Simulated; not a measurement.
# CH3F3OSW: a spread of methods and bases, part 2 of 2

Gaussian basis; the settings change from run to run.

### 7 SPW92/def2-SVPD

This run has charge +1, multiplicity 2, a point charge of 1.00 e beside it.

File in.yaml:

```yaml
crystal:
  periodic: [false, false, false]
  atoms:
    - {symbol: C, position_ang: [0.582508, -1.670628, -0.020965]}
    - {symbol: O, position_ang: [0.421480, -0.356931, 0.435710]}
    - {symbol: W, position_ang: [-0.399850, 1.250756, 0.104193]}
    - {symbol: F, position_ang: [-1.954769, 2.192874, -0.276621]}
    - {symbol: F, position_ang: [-0.674961, 0.568442, -1.617986]}
    - {symbol: F, position_ang: [-0.942958, 1.342773, 1.877645]}
    - {symbol: S, position_ang: [1.166589, 2.645696, -0.083719]}
    - {symbol: H, position_ang: [1.645669, -1.918962, -0.004345]}
    - {symbol: H, position_ang: [0.038130, -2.356058, 0.632050]}
    - {symbol: H, position_ang: [0.201263, -1.749061, -1.043162]}
basis:
  gaussian: {orbitals: def2-SVPD, point_charges: [{charge: 1.00, position_ang: [4.241, -0.934, 0.860]}]}
total_charge: 1
magnetization: {spin_polarized: true, initial_magnetization: 1}
hamiltonian: {xc: {name: SPW92}}
output: {forces: true}
```

Launch:

```
$ dft run in.yaml --threads 4 --pin off --events-out ev --progress --plain --max-ram 11315MiB
```

The program printed, shortened:

```text
Functional definition: SPW92
  name "SPW92"
  cite "Dirac, Proc. Camb. Phil. Soc. 26, 376 (1930) doi:10.1017/S0305004100016108"
  cite "Slater, Phys. Rev. 81, 385 (1951) doi:10.1103/PhysRev.81.385"
  cite "Perdew & Wang, Phys. Rev. B 45, 13244 (1992) doi:10.1103/PhysRevB.45.13244"
[...]
1687 factors; their error is unknown
[...]
mean field -23810.81755000 eV, -875.0314054108 hartree, gradient 5.7e-6 eV, S^2 0.754335; 8 other end points of the search recorded, 0 dependent functions left out
[...]
reference -23810.81761479 eV, -875.0314077918 hartree; 37, 36 occupied and 161, 162 virtual orbitals, 1687 factors
Total energy: -23810.81761479 eV, -875.0314077918 hartree
Atom 0 at     0.582508    -1.670628    -0.020965 Å, force    -0.804468     1.019265     0.131087 eV/Å
Atom 1 at     0.421480    -0.356931     0.435710 Å, force     1.007933    -0.721996    -0.154669 eV/Å
Atom 2 at    -0.399850     1.250756     0.104193 Å, force    -4.867052    -0.959598     0.034368 eV/Å
Atom 3 at    -1.954769     2.192874    -0.276621 Å, force     1.078916    -0.252473     0.163476 eV/Å
Atom 4 at    -0.674961     0.568442    -1.617986 Å, force     0.320599     0.099841     0.719460 eV/Å
Atom 5 at    -0.942958     1.342773     1.877645 Å, force     0.390211    -0.095448    -0.689332 eV/Å
Atom 6 at     1.166589     2.645696    -0.083719 Å, force     2.042017     1.764806    -0.250291 eV/Å
Atom 7 at     1.645669    -1.918962    -0.004345 Å, force     0.688054    -0.272253     0.043075 eV/Å
Atom 8 at     0.038130    -2.356058     0.632050 Å, force    -0.226308    -0.491687     0.587691 eV/Å
Atom 9 at     0.201263    -1.749061    -1.043162 Å, force    -0.124924     0.014172    -0.727846 eV/Å
Dipole moment:     0.499779    -0.499588    -0.108194 e Å
```

Run time: 8 s. Hardware: 4 threads of Arm Neoverse V1, shared host; peak memory 0.45 GiB.

Largest force 4.961 eV/Å, ⟨S²⟩ 0.754.

### 8 r2SCAN/ANO-RCC-VTZP

Set apart from the defaults: atoms shaken by 0.03 Å.

File in.yaml:

```yaml
crystal:
  periodic: [false, false, false]
  atoms:
    - {symbol: C, position_ang: [0.583991, -1.669936, 0.017017]}
    - {symbol: O, position_ang: [0.445208, -0.341280, 0.405049]}
    - {symbol: W, position_ang: [-0.392626, 1.297994, 0.111210]}
    - {symbol: F, position_ang: [-1.998863, 2.247371, -0.278780]}
    - {symbol: F, position_ang: [-0.645144, 0.605034, -1.554755]}
    - {symbol: F, position_ang: [-0.919232, 1.434693, 1.850815]}
    - {symbol: S, position_ang: [1.171056, 2.621610, -0.098080]}
    - {symbol: H, position_ang: [1.636499, -1.893637, 0.019045]}
    - {symbol: H, position_ang: [0.042726, -2.363630, 0.625832]}
    - {symbol: H, position_ang: [0.206925, -1.719810, -1.064764]}
basis:
  gaussian: {orbitals: ANO-RCC-VTZP}
hamiltonian: {xc: {name: r2SCAN}}
output: {forces: true}
```

Same command.

The program printed, shortened:

```text
Functional definition: r2SCAN
  name "r2SCAN"
  cite "Furness, Kaplan, Ning, Perdew & Sun, J. Phys. Chem. Lett. 11, 8208 (2020) doi:10.1021/acs.jpclett.0c02405"
  cite "Furness, Kaplan, Ning, Perdew & Sun, J. Phys. Chem. Lett. 11, 9248 (2020) doi:10.1021/acs.jpclett.0c03077"
  parent r2scan
[...]
2569 factors; their error is unknown
[...]
mean field -461508.14063119 eV, -16960.1113467429 hartree, gradient 4.0e-5 eV, S^2 0.000000; 0 other end points of the search recorded, 0 dependent functions left out
[...]
reference -461508.14066176 eV, -16960.1113478664 hartree; 67, 67 occupied and 263, 263 virtual orbitals, 2569 factors
Total energy: -461508.14066176 eV, -16960.1113478664 hartree
Relativity: scalar
Atom 0 at     0.583991    -1.669936     0.017017 Å, force    -0.323958     0.566424    -2.536775 eV/Å
Atom 1 at     0.445208    -0.341280     0.405049 Å, force    -0.481383     1.028030     1.036742 eV/Å
Atom 2 at    -0.392626     1.297994     0.111210 Å, force    -1.109891    -1.076014     0.101032 eV/Å
Atom 3 at    -1.998863     2.247371    -0.278780 Å, force     1.067778    -0.526999     0.187618 eV/Å
Atom 4 at    -0.645144     0.605034    -1.554755 Å, force    -0.518298    -0.378813    -1.518058 eV/Å
Atom 5 at    -0.919232     1.434693     1.850815 Å, force    -0.304623    -0.073760     1.013023 eV/Å
Atom 6 at     1.171056     2.621610    -0.098080 Å, force     1.205125     1.232702    -0.172646 eV/Å
Atom 7 at     1.636499    -1.893637     0.019045 Å, force     0.479245    -0.292618     0.037789 eV/Å
Atom 8 at     0.042726    -2.363630     0.625832 Å, force    -0.450312    -0.227947     0.556424 eV/Å
Atom 9 at     0.206925    -1.719810    -1.064764 Å, force     0.436315    -0.251005     1.294852 eV/Å
Dipole moment:     0.347594    -0.678573     0.029150 e Å
```

Wall time 37 s (4 threads of Arm Neoverse V1, shared host); peak memory 1.3 GiB.

Largest force 2.619 eV/Å, dipole 3.66 D.

### 9 SPW92/def2-TZVPP

Set apart from the defaults: multiplicity 3, high accuracy.

File in.yaml:

```yaml
crystal:
  periodic: [false, false, false]
  atoms:
    - {symbol: C, position_ang: [0.582508, -1.670628, -0.020965]}
    - {symbol: O, position_ang: [0.421480, -0.356931, 0.435710]}
    - {symbol: W, position_ang: [-0.399850, 1.250756, 0.104193]}
    - {symbol: F, position_ang: [-1.954769, 2.192874, -0.276621]}
    - {symbol: F, position_ang: [-0.674961, 0.568442, -1.617986]}
    - {symbol: F, position_ang: [-0.942958, 1.342773, 1.877645]}
    - {symbol: S, position_ang: [1.166589, 2.645696, -0.083719]}
    - {symbol: H, position_ang: [1.645669, -1.918962, -0.004345]}
    - {symbol: H, position_ang: [0.038130, -2.356058, 0.632050]}
    - {symbol: H, position_ang: [0.201263, -1.749061, -1.043162]}
basis:
  gaussian: {orbitals: def2-TZVPP}
magnetization: {spin_polarized: true, initial_magnetization: 2}
hamiltonian: {xc: {name: SPW92}}
accuracy: high
output: {forces: true}
```

Launched as before.

The program printed, shortened:

```text
Functional definition: SPW92
  name "SPW92"
  cite "Dirac, Proc. Camb. Phil. Soc. 26, 376 (1930) doi:10.1017/S0305004100016108"
  cite "Slater, Phys. Rev. 81, 385 (1951) doi:10.1103/PhysRev.81.385"
  cite "Perdew & Wang, Phys. Rev. B 45, 13244 (1992) doi:10.1103/PhysRevB.45.13244"
[...]
5131 factors; integrals over basis functions are off by at most 6.0e-8 eV
[...]
mean field -23837.74608111 eV, -876.0210106762 hartree, gradient 3.3e-8 eV, S^2 2.002572; 10 other end points of the search recorded, 0 dependent functions left out
[...]
reference -23837.74608574 eV, -876.0210108464 hartree; 38, 36 occupied and 257, 259 virtual orbitals, 5131 factors
Total energy: -23837.74608574 eV, -876.0210108464 hartree
Atom 0 at     0.582508    -1.670628    -0.020965 Å, force    -0.303599     1.124947    -0.227488 eV/Å
Atom 1 at     0.421480    -0.356931     0.435710 Å, force     1.004063    -2.585419     0.671189 eV/Å
Atom 2 at    -0.399850     1.250756     0.104193 Å, force    -2.356406    -0.089720    -0.543120 eV/Å
Atom 3 at    -1.954769     2.192874    -0.276621 Å, force    -0.694511     0.386582    -0.045550 eV/Å
Atom 4 at    -0.674961     0.568442    -1.617986 Å, force    -0.213016    -0.537646    -0.407621 eV/Å
Atom 5 at    -0.942958     1.342773     1.877645 Å, force    -0.379936     0.057522     0.771751 eV/Å
Atom 6 at     1.166589     2.645696    -0.083719 Å, force     2.599428     2.056721    -0.199330 eV/Å
Atom 7 at     1.645669    -1.918962    -0.004345 Å, force     0.426011    -0.146780     0.039756 eV/Å
Atom 8 at     0.038130    -2.356058     0.632050 Å, force    -0.071648    -0.217105     0.349967 eV/Å
Atom 9 at     0.201263    -1.749061    -1.043162 Å, force    -0.010386    -0.049102    -0.409553 eV/Å
Dipole moment:     0.606101    -0.639473    -0.013989 e Å
```

It took 52 s on 4 threads of Arm Neoverse V1, shared host; peak memory 2.7 GiB.

Largest force 3.321 eV/Å, dipole 4.23 D, ⟨S²⟩ 2.003.

### 10 B97M-V/def2-mTZVPP

Set apart from the defaults: unrestricted orbitals, a grid of angular degree 11.

Edit in.yaml of step 9 so:

```diff
@@ -14,6 +14,5 @@
 basis:
-  gaussian: {orbitals: def2-TZVPP}
-magnetization: {spin_polarized: true, initial_magnetization: 2}
-hamiltonian: {xc: {name: SPW92}}
-accuracy: high
+  gaussian: {orbitals: def2-mTZVPP, final_grid: {core_spheres: 5, valence_spheres: 4, degree: 11}}
+magnetization: {spin_polarized: true, initial_magnetization: 0}
+hamiltonian: {xc: {name: B97M-V}}
 output: {forces: true}
```

The command is unchanged.

The program printed, shortened:

```text
Functional definition: B97M-V
  name "B97M-V"
  cite "Mardirossian & Head-Gordon, J. Chem. Phys. 142, 074111 (2015) doi:10.1063/1.4907719"
  cite "Becke, J. Chem. Phys. 107, 8554 (1997) doi:10.1063/1.475007"
  cite "Vydrov & Van Voorhis, J. Chem. Phys. 133, 244103 (2010) doi:10.1063/1.3521275"
  # Of w^i u^j: cxij and so on, Table III.
[...]
  gx(w, u) = cx00 + cx01*u + cx02*u^2 + (cx10 + cx11*u)*w
  gss(w, u) = css00 + css02*u^2 + css10*w + (css32*w^3 + css42*w^4)*u^2
  gos(w, u) = cos00 + cos01*u + cos03*u^3 + cos10*w + cos32*w^3*u^2
[...]
      + integral(e_c_pw_mod_opposite_spin*gos(b97_w_opposite, b97_u_opposite)) + vv10(b, c)
1555 factors; their error is unknown
[...]
mean field -23949.48563685 eV, -880.1273636099 hartree, gradient 3.9e-5 eV, S^2 0.000000; 0 other end points of the search recorded, 0 dependent functions left out
[...]
Atom 0 at     0.582508    -1.670628    -0.020965 Å, force    -0.148273    -0.218946    -0.564647 eV/Å
Atom 1 at     0.421480    -0.356931     0.435710 Å, force     0.095876    -0.455526     0.117335 eV/Å
Atom 2 at    -0.399850     1.250756     0.104193 Å, force    -0.006029     0.080529     0.452637 eV/Å
Atom 3 at    -1.954769     2.192874    -0.276621 Å, force    -0.292831     0.104688    -0.242125 eV/Å
Atom 4 at    -0.674961     0.568442    -1.617986 Å, force    -0.273864    -0.188992    -0.132480 eV/Å
Atom 5 at    -0.942958     1.342773     1.877645 Å, force    -0.186993     0.020721     0.231063 eV/Å
Atom 6 at     1.166589     2.645696    -0.083719 Å, force     0.636583     0.525976    -0.207488 eV/Å
Atom 7 at     1.645669    -1.918962    -0.004345 Å, force    -0.150172     0.194344     0.213526 eV/Å
Atom 8 at     0.038130    -2.356058     0.632050 Å, force     0.126071    -0.066067    -0.096369 eV/Å
Atom 9 at     0.201263    -1.749061    -1.043162 Å, force     0.199633     0.003273     0.228548 eV/Å
Dipole moment:     0.268722    -0.711224     0.011066 e Å
```

Wall time 11 s (4 threads of Arm Neoverse V1, shared host); peak memory 0.32 GiB.

Largest force 0.851 eV/Å, dipole 3.65 D, ⟨S²⟩ 0.000.

### 11 All runs side by side

```tsv
level	charge	multiplicity	geometry	functions	energy (eV)	time
B2PLYP/def2-SVP	0	1	relaxed	135	-23921.841	10 s
BHLYP/def2-TZVPD	0	1	shaken	313	-23947.429	8.5 s
wB97X/def2-TZVPP	0	1	relaxed	295	-23954.341	35 s
BLYP/def2-SVPD	-1	2	relaxed	198	-23939.979	29 s
PBE/ANO-RCC-VTZP	-1	2	relaxed	330	-461498.141	75 s
SPW92/def2-SVPD	1	2	relaxed, point charge	198	-23810.818	8 s
r2SCAN/ANO-RCC-VTZP	0	1	shaken	330	-461508.141	37 s
SPW92/def2-TZVPP	0	3	relaxed	295	-23837.746	52 s
B97M-V/def2-mTZVPP	0	1	relaxed	193	-23949.486	11 s
```

### 12 Results

What follows sums up all 2 parts.

| quantity | value |
| --- | --- |
| runs | 9 |
| quickest | SPW92/def2-SVPD, 8 s |
| slowest | PBE/ANO-RCC-VTZP, 75 s |
| spread of total energies, same state and geometry | 32.5 eV |
| dipole, same state and geometry | 3.56 to 3.72 D |

In words: PBE/ANO-RCC-VTZP took 9 times as long as SPW92/def2-SVPD. The jobs differ in tasks and options as well as level. At the PBE0-D4/def2-TZVP geometry and in the same state, the sound runs without point charges leave forces up to 1.00 eV/Å (B2PLYP/def2-SVP), against 2.6 eV/Å where the atoms were moved. At that geometry and state the dipole changes by 4 % between the lowest and highest value.
